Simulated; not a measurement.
# BGe− (singlet): inputs that go wrong

2 inputs are run for BGe− (singlet) as typed; the log has to tell whether the result can be used and what must change.

Computed with an electronic-structure code, Gaussian basis. Level: the settings change from run to run.

2 further runs of the same task are left out: 1 for a known fault of the program, 1 that didn't finish. Runs told in other sessions of the task aren't counted.

## 1. What is computed

The geometry is a PBE0/def2-TZVPD stationary point (not a proven minimum). No spin-orbit coupling is included. 

2 atoms, charge -1, spin multiplicity 1.

Atoms are counted from 1 here; the program's logs count them from 0.

Bond lengths: Ge1–B2 1.841 Å.

As a file:

```xyz
2

Ge    0.00000    0.00000    0.00000
B     0.00000    0.00000    1.84060
```

## 2. Try 1

Input file in.yaml:

```yaml
crystal:
  periodic: [false, false, false]
  atoms:
    - {symbol: Ge, position_ang: [0.000000, 0.000000, 0.000000]}
    - {symbol: B, position_ang: [0.000000, 0.000000, 1.840600]}
basis:
  gaussian: {orbitals: cc-pVDZ}
total_charge: -1
magnetization: {spin_polarized: false}
correlation: {method: mp2, frozen_orbitals: {Ge: 0}}
output: {forces: true}
```

The run is started by

```sh
$ dft run in.yaml --threads 1 --pin off --events-out ev --progress --plain --max-ram 2393MiB
```

Output:

```text
Functional definition: HF
  name "HF"
  cite "Fock, Z. Phys. 61, 126 (1930) doi:10.1007/BF01340294"
  parent pbe
  exchange = exact_x
  correlation = 0
Error: "frozen_orbitals" has no count for B
```

It took 0.03 s on 1 thread of AMD EPYC 9R45, shared host.

What is wrong: The run was refused. The frozen-orbital counts are incomplete or too large. To mend it, leave frozen_orbitals out, or give each element a count that its core has.

## 3. Try 2

Input file in.yaml:

```yaml
crystal:
  periodic: [false, false, false]
  atoms:
    - {symbol: Ge, position_ang: [0.300000, 0.300000, 1.890600]}
    - {symbol: B, position_ang: [0.000000, 0.000000, 1.840600]}
basis:
  gaussian: {orbitals: "6-31G*", fitting: {mean_field: def2-universal-jkfit}}
total_charge: -1
magnetization: {spin_polarized: false}
correlation: {method: ccsd_t, electrons: valence}
scf: {lower_state_search: light}
```

Same command.

Output (excerpt; [...] marks lines left out):

```text
Functional definition: HF
  name "HF"
  cite "Fock, Z. Phys. 61, 126 (1930) doi:10.1007/BF01340294"
  parent pbe
[...]
341 factors; integrals over basis functions are off by at most 2.1e-2 eV
[...]
mean field -56507.67544685 eV, -2076.6187703938 hartree, gradient 1.9e-6 eV, S^2 0.000000; 0 other end points of the search recorded, 0 dependent functions left out
10 core orbitals not correlated: weight in the atoms' cores, before any rotation towards them, 0.938 or more for the frozen orbitals, at most 0.047 for the correlated occupied ones
reference -56507.67544685 eV, -2076.6187703938 hartree; 9, 9 occupied and 31, 31 virtual orbitals, 341 factors
second order -9.55610428 eV of doubles, -0.00000000 eV of singles
cycle   1  -8.78770317 eV  change    7.7e-1 eV  update   6.5e-2
[...]
cycle   8  -9.11576554 eV  change    3.8e-7 eV  update   2.0e-5
perturbative correction -0.26874344 eV, -0.0098761393 hartree
Total energy: -56517.05995584 eV, -2076.9636447378 hartree
```

Run time: 0.3 s. Hardware: 1 thread of AMD EPYC 9R45, shared host.

Diagnosis: The run converged, which proves nothing about the input. One atom lies on top of another. The shortest distance is 0.43 Å, against 1.84 Å in the geometry of step 1. Its energy belongs to another geometry. To mend it, restore its position.

## 4. Summary

```tsv
try	level	ended	cause	time
1	MP2 on RHF/cc-pVDZ	refused	the frozen-orbital counts are incomplete or too large	0.03 s
2	CCSD(T) on RHF/6-31G*	converged	one atom lies on top of another	0.3 s
```

1 refused, 1 converged. The input that converges on a wrong geometry or spin is the dangerous one: no error points at it, so geometry and ⟨S²⟩ have to be checked.
